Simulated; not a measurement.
# AlAg: guest atoms put in

The task, for AlAg: relax the crystal and test it as a host for H.

Program: an electronic-structure code. Level of theory: DFT PBE, scalar-relativistic, plane waves, PAW. These are calculated values, not measurements.

9 further runs of the same task are left out: 9 set aside as unsound or not needed.

### Step 1. The structure to begin with

It takes space group R-3m (No. 166, trigonal). The conventional cell has a = 2.975 Å, b = 2.975 Å, c = 26.884 Å, α = 90.00°, β = 90.00°, γ = 120.00°. Al (site symmetry 3m) is surrounded by 3 Ag at 2.76 Å and 9 Al at 2.80 to 2.98 Å. Ag (site symmetry 3m) has 3 Al at 2.76 Å and 9 Ag at 2.96 to 2.98 Å as nearest neighbours.

As a file:

```cif
data_structure
_symmetry_space_group_name_H-M 'R-3m:H'
_symmetry_Int_Tables_number 166
_cell_length_a 2.9755
_cell_length_b 2.9755
_cell_length_c 26.8839
_cell_angle_alpha 90.000
_cell_angle_beta 90.000
_cell_angle_gamma 120.000
_cell_volume 206.12
loop_
_atom_site_label
_atom_site_type_symbol
_atom_site_symmetry_multiplicity
_atom_site_Wyckoff_symbol
_atom_site_fract_x
_atom_site_fract_y
_atom_site_fract_z
_atom_site_occupancy
Al1 Al 6 c 0.66667 0.33333 0.70790 1
Ag1 Ag 6 c 0.00000 0.00000 0.87820 1
```

The structure comes from the Crystallography Open Database.

### Step 2. Probe: one point at the start

input.yaml reads:

```yaml
crystal:
  lattice:
    - [1.487725, 0.8589384292, 8.96131]
    - [-1.487725, 0.8589384292, 8.96131]
    - [0.0, -1.7178768585, 8.96131]
  atoms:
    - { symbol: Al, position: [0.37457, 0.37457, 0.37457] }
    - { symbol: Al, position: [0.62543, 0.62543, 0.62543] }
    - { symbol: Ag, position: [0.8782, 0.8782, 0.8782] }
    - { symbol: Ag, position: [0.1218, 0.1218, 0.1218] }
basis:
  ecutwfc: 420
kpoints:
  mp_grid: { grid: [6, 6, 6] }
hamiltonian:
  xc: pbe
scf:
  occupations: { method: gaussian, width: 0.1 }
output:
  forces: true
  stress: true
  eigenvalues: true
```

Launch:

```sh
> dft run input.yaml --threads 2 --pin off --max-ram 5120MiB --backend cpu --events-out ev --progress --plain --runs-dir out
```

The program printed, shortened:

```text
Warning: RAYON_NUM_THREADS=2 ignored (pool sized by the plan → 2); use --threads N
[...]
Pseudopotentials: kind: paw
Pseudopotential: Al, paw, valence charge 3, recommended cutoff 420 eV (normal), Al.paw
Pseudopotential: Ag, paw, valence charge 19, recommended cutoff 420 eV (normal), Ag.paw
Functional definition: PBE
[...]
Crystal: 4 atoms, lattice volume = 68.708 Å³
Basis set: ecut = 420 eV, 1295 PW (Γ), FFT grids on a1−a3, a2−a3, a3, exchange–correlation on 40×40×128 points (8 copies of the dense FFT grid, shifted against one another)
Bands: 27, of which v1, the nominal top of the filled ones, is band 22 counted from 1 (21 counted from 0)
Symmetry: 12 space group operations
[...]
SCF converged after 8 iterations
Free energy (F): -16256.349421 eV
[...]
E sigma→0 (E₀):  -16256.344160 eV
Entropy (-TS):   -0.010523 eV (-2.631 meV/atom)
Fermi energy:    12.496128 eV
[...]
--- Forces (eV/Å), atoms counted from 1 ---
  atom   1  Al    -0.00000000     0.00000000    -0.00838404
  atom   2  Al     0.00000000    -0.00000000     0.00838404
  atom   3  Ag    -0.00000000    -0.00000000     0.00219692
  atom   4  Ag     0.00000000     0.00000000    -0.00219692
[...]
--- Stress (GPa, compression-positive) ---
       -0.728762      -0.000000       0.000000
       -0.000000      -0.728762       0.000000
        0.000000       0.000000      -1.340649
  P = ⅓ Tr σ = -0.9327 GPa (-9.327 kbar)
--- Band table (eV; the first three rows and the last of 32) ---
[... band rows left out ...]
[...]
```

It took 1.7 s on 2 threads of Arm Neoverse V1, shared host; peak memory 0.34 GiB.

From the probe: pressure -0.9 GPa, largest force 0.01 eV/Å, gap on this mesh none (metal). The gap decides the next run's mesh: 12×12×12 points.

### Step 3. The relaxation

input.yaml, as its differences from that of step 2:

```diff
@@ -13,3 +13,3 @@
 kpoints:
-  mp_grid: { grid: [6, 6, 6] }
+  mp_grid: { grid: [12, 12, 12] }
 hamiltonian:
@@ -22 +22,10 @@
   eigenvalues: true
+  write_density: true
+  write_potential: true
+  elf: true
+  volumetric_format: npy
+relax:
+  adjacent_minimum: "off"
+  f_tol: 0.02
+  max_steps: 70
+  cell: { stress_tol: 0.1 }
```

Launch:

```sh
> dft run input.yaml --threads 2 --pin off --max-ram 5120MiB --backend cpu --events-out ev --progress --plain --runs-dir out
```

The program printed:

```text
Warning: RAYON_NUM_THREADS=2 ignored (pool sized by the plan → 2); use --threads N
basis.fft_grid_basis auto: the FFT boxes are laid along the combinations [[1, -1, 0], [0, 1, 0], [0, -1, 1]] of the cell's own vectors, 2.975, 9.124 and 2.975 Å long. The dense box has 20×64×20 points. Along the cell's own vectors, as sized, it would have 64×64×64, 10.24 times as many. Of the 12 symmetry operations that the crystal satisfies within crystal.symmetry.tolerance (time reversal apart; of a slab, those that keep its plane) the dense box along the cell's own vectors carries 12, and the one as laid loses 8 of those. basis.fft_grid_basis: typed keeps the cell's own vectors: state it where this run's energies or levels are differenced outside the engine with another run's, or held beside a run that keeps those vectors. Those combinations have planes normal to reciprocal vector 3, as the cell's own vectors have. Each planar average written beside output.write_density, output.write_potential has a row for each plane of the box: 20. The volumetric files lie along those combinations, not along the cell's own vectors: a cube or XSF file states them, and fields.json those of NumPy files.
Engine: dft, aarch64-unknown-linux-gnu
[... 4 set-up lines as earlier in the session ...]
  parameter kappa = 0.804
  parameter beta = 0.06672455060314922
  exchange = pbe_x(kappa = kappa, mu = beta*pi^2/3)
  correlation = pbe_c(beta = beta)
Crystal: 4 atoms, lattice volume = 68.708 Å³
Basis set: ecut = 420 eV, 1295 PW (Γ), FFT grids on a1−a2, a2, −a2+a3, exchange–correlation on 40×128×40 points (8 copies of the dense FFT grid, shifted against one another)
Bands: 27, of which v1, the nominal top of the filled ones, is band 22 counted from 1 (21 counted from 0)
[... 1 set-up line as earlier in the session ...]
Space group: R-3m (ITA 166), of the structure as read, at distance tolerance 4.1e-5 Å
k-points: 189 of 1728
Non-local potential: Al, projectors of the file, l = 0: 2, l = 1: 2, l = 2: 1
Non-local potential: Ag, projectors of the file, l = 0: 3, l = 1: 2, l = 2: 2, l = 3: 1
PAW form: soft (Blöchl's): semilocal exchange-correlation on the pseudo side does not see the compensation charge
PAW one-centre angular grid: Al, 110 points (default); XC on 64 Gauss nodes
PAW one-centre angular grid: Ag, 590 points (default); XC on 64 Gauss nodes
Initial density: superposition of atomic densities (neutral atoms: chi_scale 0, normalization atom), corrected by the library's trained network
Initial wavefunctions: pseudopotential atomic-orbital guess
Functional: x = pbe(κ = 0.804, μ = 0.2195149727645171), c = pbe(β = 0.06672455060314922)
SCF iter   1: F=—  HF=-16256.312157 eV  |F-HF|=—  |Δ(HF+E_count)|=         —  Δρ=2.00e-3  dr2=6.08e-3  ethr=1.77e-3  ⟨swp⟩=5.7  Hψ=20455  notcnv=0
preconditioner: auto → Kerker (q_TF=auto, 2.533 Å⁻¹)  [metal: Δε(μ)=0.017 eV  Ē_g=8.337 eV  σ=0.100 eV  W_gap=0.10  n_scr=18 (ndim 8)  ℏωp=23.7 eV  f_vac=0.000  D(μ)=1.09/eV (n_scr^D=4)]
SCF iter   2: F=—  HF=-16256.312457 eV  |F-HF|=—  |Δ(HF+E_count)|=   3.01e-4  Δρ=1.12e-3  dr2=2.15e-3  ethr=1.38e-5  ⟨swp⟩=2.3  Hψ=8306  notcnv=0
SCF iter   3: F=—  HF=-16256.312092 eV  |F-HF|=—  |Δ(HF+E_count)|=   3.65e-4  Δρ=2.56e-4  dr2=1.12e-4  ethr=4.89e-6  ⟨swp⟩=2.1  Hψ=7391  notcnv=0
SCF iter   4: F=—  HF=-16256.312068 eV  |F-HF|=—  |Δ(HF+E_count)|=   2.34e-5  Δρ=9.63e-5  dr2=1.69e-5  ethr=2.54e-7  ⟨swp⟩=2.1  Hψ=7336  notcnv=0
SCF iter   5: F=—  HF=-16256.312133 eV  |F-HF|=—  |Δ(HF+E_count)|=   6.42e-5  Δρ=4.40e-5  dr2=2.48e-6  ethr=3.85e-8  ⟨swp⟩=2.4  Hψ=8224  notcnv=0
SCF iter   6: F=—  HF=-16256.312132 eV  |F-HF|=—  |Δ(HF+E_count)|=   2.18e-7  Δρ=9.23e-6  dr2=6.10e-7  ethr=5.63e-9  ⟨swp⟩=2.1  Hψ=8192  notcnv=0
SCF iter   7: F=-16256.312132 eV  HF=-16256.312132 eV  |F-HF|=7.45e-8  |Δ(HF+E_count)|=   6.39e-8  Δρ=4.56e-6  dr2=8.12e-8  ethr=2.27e-10  ⟨swp⟩=8.4  Hψ=31432  notcnv=0
SCF 1 converged in 7 iterations: F = -16256.312132 eV  dr2 = 8.12e-8
relax step   1: F+E_penalty+E_count = -16256.31213231 eV  Δ(F+E_penalty+E_count) = +0.000e0 eV  max|allowed force component| = 5.779e-2 eV/Å  Δτ_max = 0.0000 Å  P = -0.594 GPa  Ω = 68.708 Å³  (7 SCF iters, dr2 threshold 1.00e-7 eV, accepted)
Crystal: 4 atoms, lattice volume = 67.924 Å³
Initial density: handed on by an earlier stage of this run
Initial wavefunctions: those handed on with the density
iter 1 solved again at ethr=3.24e-5 eV; its pass at ethr=3.10e-3 eV (dr2=1.43e-2 eV) is discarded
SCF iter   1: F=—  HF=-16256.314935 eV  |F-HF|=—  |Δ(HF+E_count)|=         —  Δρ=1.67e-3  dr2=1.42e-2  ethr=3.24e-5  ⟨swp⟩=1.0  Hψ=25073  notcnv=0
preconditioner: auto → Kerker (q_TF=auto, 2.538 Å⁻¹)  [metal: Δε(μ)=0.024 eV  Ē_g=8.349 eV  σ=0.100 eV  W_gap=0.13  n_scr=18 (ndim 8)  ℏωp=23.8 eV  f_vac=0.000  D(μ)=1.14/eV (n_scr^D=4)]
SCF iter   2: F=—  HF=-16256.313782 eV  |F-HF|=—  |Δ(HF+E_count)|=   1.15e-3  Δρ=8.03e-4  dr2=5.48e-3  ethr=3.22e-5  ⟨swp⟩=1.0  Hψ=5103  notcnv=0
SCF iter   3: F=—  HF=-16256.313192 eV  |F-HF|=—  |Δ(HF+E_count)|=   5.91e-4  Δρ=3.29e-4  dr2=1.00e-3  ethr=1.24e-5  ⟨swp⟩=1.3  Hψ=5170  notcnv=0
SCF iter   4: F=—  HF=-16256.313066 eV  |F-HF|=—  |Δ(HF+E_count)|=   1.26e-4  Δρ=1.07e-4  dr2=1.94e-5  ethr=2.28e-6  ⟨swp⟩=1.6  Hψ=5261  notcnv=0
SCF iter   5: F=—  HF=-16256.313128 eV  |F-HF|=—  |Δ(HF+E_count)|=   6.26e-5  Δρ=3.10e-5  dr2=9.80e-7  ethr=4.42e-8  ⟨swp⟩=2.4  Hψ=7271  notcnv=0
SCF iter   6: F=-16256.313128 eV  HF=-16256.313128 eV  |F-HF|=1.90e-8  |Δ(HF+E_count)|=   7.40e-8  Δρ=5.06e-6  dr2=3.34e-8  ethr=9.09e-10  ⟨swp⟩=8.6  Hψ=32136  notcnv=0
SCF 2 converged in 6 iterations: F = -16256.313128 eV  dr2 = 3.34e-8
relax step   2: F+E_penalty+E_count = -16256.31312826 eV  Δ(F+E_penalty+E_count) = -9.959e-4 eV  max|allowed force component| = 3.247e-2 eV/Å  Δτ_max = 0.0068 Å  P = +0.428 GPa  Ω = 67.924 Å³  energy of the carried Pulay correction = +3.022e-4 eV  (6 SCF iters, dr2 threshold 4.00e-7 eV, accepted)
Crystal: 4 atoms, lattice volume = 68.260 Å³
iter 1 solved again at ethr=4.64e-6 eV; its pass at ethr=3.10e-3 eV (dr2=2.04e-3 eV) is discarded
SCF iter   1: F=—  HF=-16256.313794 eV  |F-HF|=—  |Δ(HF+E_count)|=         —  Δρ=6.76e-4  dr2=2.15e-3  ethr=4.64e-6  ⟨swp⟩=1.0  Hψ=20355  notcnv=0
preconditioner: auto → Kerker (q_TF=auto, 2.536 Å⁻¹)  [metal: Δε(μ)=0.013 eV  Ē_g=8.387 eV  σ=0.100 eV  W_gap=0.07  n_scr=18 (ndim 8)  ℏωp=23.8 eV  f_vac=0.000  D(μ)=1.10/eV (n_scr^D=4)]
SCF iter   2: F=—  HF=-16256.313625 eV  |F-HF|=—  |Δ(HF+E_count)|=   1.69e-4  Δρ=3.27e-4  dr2=8.28e-4  ethr=4.64e-6  ⟨swp⟩=1.0  Hψ=5103  notcnv=0
SCF iter   3: F=—  HF=-16256.313537 eV  |F-HF|=—  |Δ(HF+E_count)|=   8.83e-5  Δρ=1.18e-4  dr2=1.33e-4  ethr=1.88e-6  ⟨swp⟩=1.3  Hψ=5172  notcnv=0
SCF iter   4: F=—  HF=-16256.313580 eV  |F-HF|=—  |Δ(HF+E_count)|=   4.31e-5  Δρ=4.74e-5  dr2=3.33e-6  ethr=3.02e-7  ⟨swp⟩=1.6  Hψ=5248  notcnv=0
SCF iter   5: F=-16256.313579 eV  HF=-16256.313579 eV  |F-HF|=1.27e-7  |Δ(HF+E_count)|=   5.65e-7  Δρ=1.37e-5  dr2=1.97e-7  ethr=9.09e-10  ⟨swp⟩=9.3  Hψ=34601  notcnv=0
SCF 3 converged in 5 iterations: F = -16256.313579 eV  dr2 = 1.97e-7
relax step   3: F+E_penalty+E_count = -16256.31357905 eV  Δ(F+E_penalty+E_count) = -4.508e-4 eV  max|allowed force component| = 1.911e-3 eV/Å  Δτ_max = 0.0037 Å  P = -0.014 GPa  Ω = 68.260 Å³  energy of the carried Pulay correction = +1.723e-4 eV  (5 SCF iters, dr2 threshold 4.00e-7 eV, accepted)
Initial wavefunctions: pseudopotential atomic-orbital guess (no wavefunctions were taken with the density)
iter 1 solved again at ethr=1.29e-7 eV; its pass at ethr=3.10e-3 eV (dr2=5.66e-5 eV) is discarded
SCF iter   1: F=—  HF=-16256.313341 eV  |F-HF|=—  |Δ(HF+E_count)|=         —  Δρ=2.27e-5  dr2=2.79e-7  ethr=1.29e-7  ⟨swp⟩=3.0  Hψ=33233  notcnv=0
preconditioner: auto → Kerker (q_TF=auto, 2.536 Å⁻¹)  [metal: Δε(μ)=0.021 eV  Ē_g=8.371 eV  σ=0.100 eV  W_gap=0.12  n_scr=18 (ndim 8)  ℏωp=23.8 eV  f_vac=0.000  D(μ)=1.11/eV (n_scr^D=4)]
SCF iter   2: F=—  HF=-16256.313406 eV  |F-HF|=—  |Δ(HF+E_count)|=   6.48e-5  Δρ=1.06e-5  dr2=8.99e-8  ethr=6.35e-10  ⟨swp⟩=2.0  Hψ=7743  notcnv=0
SCF iter   3: F=—  HF=-16256.313406 eV  |F-HF|=—  |Δ(HF+E_count)|=  4.95e-10  Δρ=3.82e-6  dr2=3.15e-8  ethr=2.04e-10  ⟨swp⟩=1.0  Hψ=5103  notcnv=0
SCF iter   4: F=—  HF=-16256.313406 eV  |F-HF|=—  |Δ(HF+E_count)|=   3.05e-9  Δρ=1.37e-6  dr2=4.16e-9  ethr=7.16e-11  ⟨swp⟩=1.3  Hψ=5182  notcnv=0
SCF iter   5: F=-16256.313406 eV  HF=-16256.313406 eV  |F-HF|=2.36e-11  |Δ(HF+E_count)|=  2.98e-10  Δρ=1.86e-7  dr2=4.59e-11  ethr=1.00e-12  ⟨swp⟩=5.0  Hψ=24638  notcnv=0
SCF 4 converged in 5 iterations: F = -16256.313406 eV  dr2 = 4.59e-11
relax step   4: F+E_penalty+E_count = -16256.31340582 eV  Δ(F+E_penalty+E_count) = +1.732e-4 eV  max|allowed force component| = 1.928e-3 eV/Å  Δτ_max = 0.0000 Å  P = -0.016 GPa  Ω = 68.260 Å³  stress off target by 2.82e-2 GPa  SCF on the basis re-selected at this cell (its energy is not comparable with the rows above)  (5 SCF iters)
basis re-selected at this cell: Δ(F+E_penalty+E_count) = +1.732e-4 eV, ΔP = -0.001 GPa vs the last step (what re-selecting the basis moved, of the pressure what is left beyond the Pulay correction that the steps carried, after the strain that the cell walked since its last selection, with what the two solves' SCF thresholds leave and, on support functions, any second-order correction that the steps lacked; it is no measure of the basis error at this ecutwfc). This SCF's stress stands 2.82e-2 GPa from its target on what of the cell is left free (relax.cell.stress_tol is 1.00e-1 GPa) and its largest allowed force component is 1.93e-3 eV/Å (relax.f_tol is 2.00e-2 eV/Å): within both
SCF converged after 5 iterations
Free energy (F): -16256.313406 eV
Harris-Foulkes:  -16256.313406 eV  (|F-HF|=2.36e-11)
Internal energy: -16256.307846 eV  (E = F + TS)
E sigma→0 (E₀):  -16256.310626 eV
Entropy (-TS):   -0.005559 eV (-1.390 meV/atom)
Fermi energy:    12.580083 eV
--- Per-component energies (eV) ---
  E_band       = -616.550536
  E_kinetic    = 1098.248388
  E_local      = -9291.016244  (includes V_loc(G=0)·N_el)
  E_nonlocal   = 178.938902
  E_hartree    = 4376.423971
  E_xc         = -449.356231
  E_vxc        = -527.980561  (∫ρ·V_xc dr)
  E_paw        = -8736.982368  (= ΣΔE_a)
  E_vpaw       = -827.589114  (= ΣTr[D̂ρ^β])
  E_aug_tail   = 0.000626  (compensation charges beyond the density's cutoff)
  E_ewald      = -3432.564891
  E_smearing   = -0.005559  (= −TS)
  E_closure    = -0.000000  (closes the sum)
  Σ components = -16256.313406   (vs F -16256.313406, Δ=0.00e0)
--- Forces (eV/Å), atoms counted from 1 ---
  atom   1  Al    -0.00000000    -0.00000000     0.00192776
  atom   2  Al     0.00000000     0.00000000    -0.00192776
  atom   3  Ag    -0.00000000    -0.00000000     0.00173562
  atom   4  Ag     0.00000000     0.00000000    -0.00173562
  max |Σ_I F_I| component: 4.63e-18 eV/Å
--- Stress (GPa, compression-positive) ---
       -0.009288      -0.000000       0.000000
       -0.000000      -0.009288       0.000000
        0.000000       0.000000      -0.028242
  P = ⅓ Tr σ = -0.0156 GPa (-0.156 kbar)
--- Band table (eV; the first three rows and the last of 189) ---
  k-point 0: bands = ["-79.8406", "-79.8346", "-43.3811", "-43.3198", "-43.2427", "-43.2427", "-43.2329", "-43.2329", "2.3665", "4.6580", "5.6595", "6.3380", "7.3970", "7.5632", "7.5632", "7.5906", "7.5906", "8.2721", "8.2721", "8.6341", "8.6341", "10.5470", "12.9410", "21.0310", "21.1567", "22.4708", "22.4708"]
  k-point 1: bands = ["-79.8400", "-79.8341", "-43.3796", "-43.3203", "-43.2483", "-43.2444", "-43.2388", "-43.2342", "2.5204", "4.7859", "5.8432", "6.4235", "7.3980", "7.5257", "7.5540", "7.6490", "7.6584", "8.2003", "8.2467", "8.4429", "8.6378", "10.9201", "13.0690", "20.2471", "21.0958", "21.3075", "21.3517"]
  k-point 2: bands = ["-79.8384", "-79.8331", "-43.3754", "-43.3221", "-43.2634", "-43.2548", "-43.2491", "-43.2379", "2.9770", "5.1483", "6.3215", "6.6204", "7.3379", "7.4332", "7.5501", "7.8090", "7.8887", "7.9223", "8.2282", "8.3633", "8.6422", "11.6908", "13.4785", "17.5842", "20.1331", "20.1968", "21.1412"]
  k-point 188: bands = ["-79.8406", "-79.8346", "-43.3811", "-43.3198", "-43.2427", "-43.2427", "-43.2329", "-43.2329", "2.4534", "4.1068", "6.0997", "6.7018", "7.5632", "7.5632", "7.5906", "7.5906", "8.2560", "8.2719", "8.2719", "8.3754", "8.6344", "8.6344", "15.3418", "17.2913", "22.4711", "22.4711", "23.0596"]
--- Relaxed structure (3 steps of the walk, 3 accepted, 1 SCFs on fresh bases) ---
  F+E_penalty+E_count = -16256.31340582 eV   max|allowed force component| = 1.928e-3 eV/Å   (the final SCF, on the basis selected at the relaxed cell)
  cell:  # Å, volume = 68.2601 Å³
    - [1.485281956795237, 0.8575279375616097, 8.932203449498678]
    - [-1.485281956795237, 0.8575279375616097, 8.932203449498678]
    - [-4.3029269983048646e-33, -1.715055875173059, 8.932203449493894]
  atoms:
    - { symbol: Al, position: [0.37435080446536867, 0.37435080446536867, 0.37435080446536867] }
    - { symbol: Al, position: [0.6256491955346314, 0.6256491955346314, 0.6256491955346315] }
    - { symbol: Ag, position: [0.8782041385242012, 0.8782041385242012, 0.8782041385242012] }
    - { symbol: Ag, position: [0.12179586147579868, 0.12179586147579868, 0.1217958614757987] }
```

It took 40 s on 2 threads of Arm Neoverse V1, shared host; peak memory 0.54 GiB.

Relaxation path:

| step | energy from step 1 (eV/cell) | largest force component (eV/Å) | pressure (GPa) | volume (Å³) |
| --- | --- | --- | --- | --- |
| 1 | 0.0000 | 0.0578 | -0.59 | 68.71 |
| 2 | -0.0010 | 0.0325 | 0.43 | 67.92 |
| 3 | -0.0014 | 0.0019 | -0.01 | 68.26 |
| 4 | -0.0013 | 0.0019 | -0.02 | 68.26 |

Step 1 is the start. Step 4 repeats the geometry before it on a plane-wave basis chosen anew for that cell, so its energy need not be comparable with the rows above.

Lengths and angles in the start's conventional setting:

|  | before | after | change |
| --- | --- | --- | --- |
| a (Å) | 2.975 | 2.971 | -0.2 % |
| b (Å) | 2.975 | 2.971 | -0.2 % |
| c (Å) | 26.884 | 26.797 | -0.3 % |
| volume (Å³/atom) | 17.18 | 17.07 | -0.7 % |
| shortest distance (Å) | 2.764 | 2.762 | -0.1 % |
| space group (0.01 Å) | R-3m | R-3m | same |

Forces and stress were held to the start's 12 operations: a distortion of lower symmetry was not tested.

The maps below are laid out on this run's own conventional cell (a, b, c = 2.971, 2.971, 26.797 Å).

Density in a lattice plane of the grid's cell (edges 2.97 and 26.80 Å, at 0.000 of the third edge), which holds Al and Ag.

Values in e/Å³, 12 rows by 6 columns:
```
0.66 0.42 0.21 0.16 0.21 0.41
0.30 0.23 0.16 0.15 0.16 0.23
0.10 0.13 0.21 0.26 0.21 0.13
0.23 0.22 0.19 0.17 0.19 0.22
0.20 0.20 0.21 0.22 0.21 0.20
0.09 0.10 0.16 0.20 0.16 0.10
0.20 0.20 0.21 0.22 0.21 0.20
0.23 0.22 0.19 0.17 0.19 0.22
0.10 0.13 0.21 0.26 0.21 0.13
0.30 0.23 0.16 0.15 0.16 0.23
0.66 0.41 0.21 0.16 0.21 0.42
0.11 0.13 0.19 0.22 0.19 0.13
```
Columns run along the first of these edges and rows up along the second, over one cell in 6 and 12 even steps from the bottom left corner. Atoms in the plane (fractional): Al at (0.00, 0.37), Al at (0.00, 0.63), Ag at (0.00, 0.88), Ag at (1.00, 0.12).

ELF in the same plane.

Ten even steps from '0' (0.17) to '9' (0.70):
```
677577
740004
530003
001210
012221
567576
157675
256465
001310
000000
001310
256465
157675
567576
012221
001210
530003
740004
677577
027972
```
Columns run along the first of these edges and rows up along the second, over one cell in 6 and 20 even steps from the bottom left corner. Atoms in the plane (fractional): Al at (0.00, 0.37), Al at (0.00, 0.63), Ag at (0.00, 0.88), Ag at (1.00, 0.12).

Both are smooth fields of the valence electrons: close to the nuclei they are not physical.

The highest ELF values outside the cores: 0.71 on the Al–Al line, 1.2 Å from Al; 0.63 on the Al–Ag line, 1.0 Å from Al.

### Step 4. Case: 1 H put on empty site 1 in one host cell

The empty site lies 2.04 Å from the nearest host atom; the cell of 1 host cell is widened for the start only if the site is tight.

The cell holds 2 Al, 2 Ag, 1 H: a = 9.095 Å, b = 9.095 Å, c = 9.095 Å, α = 18.80°, β = 18.80°, γ = 18.80°.

### Step 5. A first look at the start

input.yaml reads:

```yaml
crystal:
  lattice:
    - [1.4852819568, 0.8575279376, 8.9322034495]
    - [-1.4852819568, 0.8575279376, 8.9322034495]
    - [0.0, -1.7150558752, 8.9322034495]
  atoms:
    - { symbol: Al, position: [0.3743508045, 0.3743508045, 0.3743508045] }
    - { symbol: Al, position: [0.6256491955, 0.6256491955, 0.6256491955] }
    - { symbol: Ag, position: [0.8782041385, 0.8782041385, 0.8782041385] }
    - { symbol: Ag, position: [0.1217958615, 0.1217958615, 0.1217958615] }
    - { symbol: H, position: [0.0, 0.0, 0.0] }
basis:
  ecutwfc: 420
kpoints:
  mp_grid: { grid: [6, 6, 6] }
hamiltonian:
  xc: pbe
scf:
  occupations: { method: gaussian, width: 0.1 }
output:
  forces: true
  stress: true
  eigenvalues: true
```

Launch:

```sh
> dft run input.yaml --threads 2 --pin off --max-ram 5120MiB --backend cpu --events-out ev --progress --plain --runs-dir out
```

The program printed, shortened:

```text
Warning: RAYON_NUM_THREADS=2 ignored (pool sized by the plan → 2); use --threads N
[...]
[... 3 set-up lines as earlier in the session ...]
Pseudopotential: H, paw, valence charge 1, recommended cutoff 420 eV (normal), H.paw
[... 1 set-up line as earlier in the session ...]
[...]
Crystal: 5 atoms, lattice volume = 68.260 Å³
[...]
  atom   2  Al     0.00000000     0.00000000    -0.25144373
  atom   3  Ag    -0.00000000    -0.00000000    -0.04053026
  atom   4  Ag     0.00000000     0.00000000     0.04053026
  atom   5  H     -0.00000000     0.00000000     0.00000000
[...]
--- Stress (GPa, compression-positive) ---
        4.129943      -0.000000      -0.000000
       -0.000000       4.129943       0.000000
       -0.000000       0.000000       1.180400
  P = ⅓ Tr σ = 3.1468 GPa (31.468 kbar)
--- Band table (eV; the first three rows and the last of 32) ---
[... band rows left out ...]
[...]
```

Run time: 1.8 s. Hardware: 2 threads of Arm Neoverse V1, shared host; peak memory 0.35 GiB.

The probe gives pressure 3.1 GPa, largest force 0.25 eV/Å, gap on this mesh none (metal). With stress or forces this large, a rough relaxation on a coarse mesh goes ahead of the careful one.

[end of part 1 of 3]
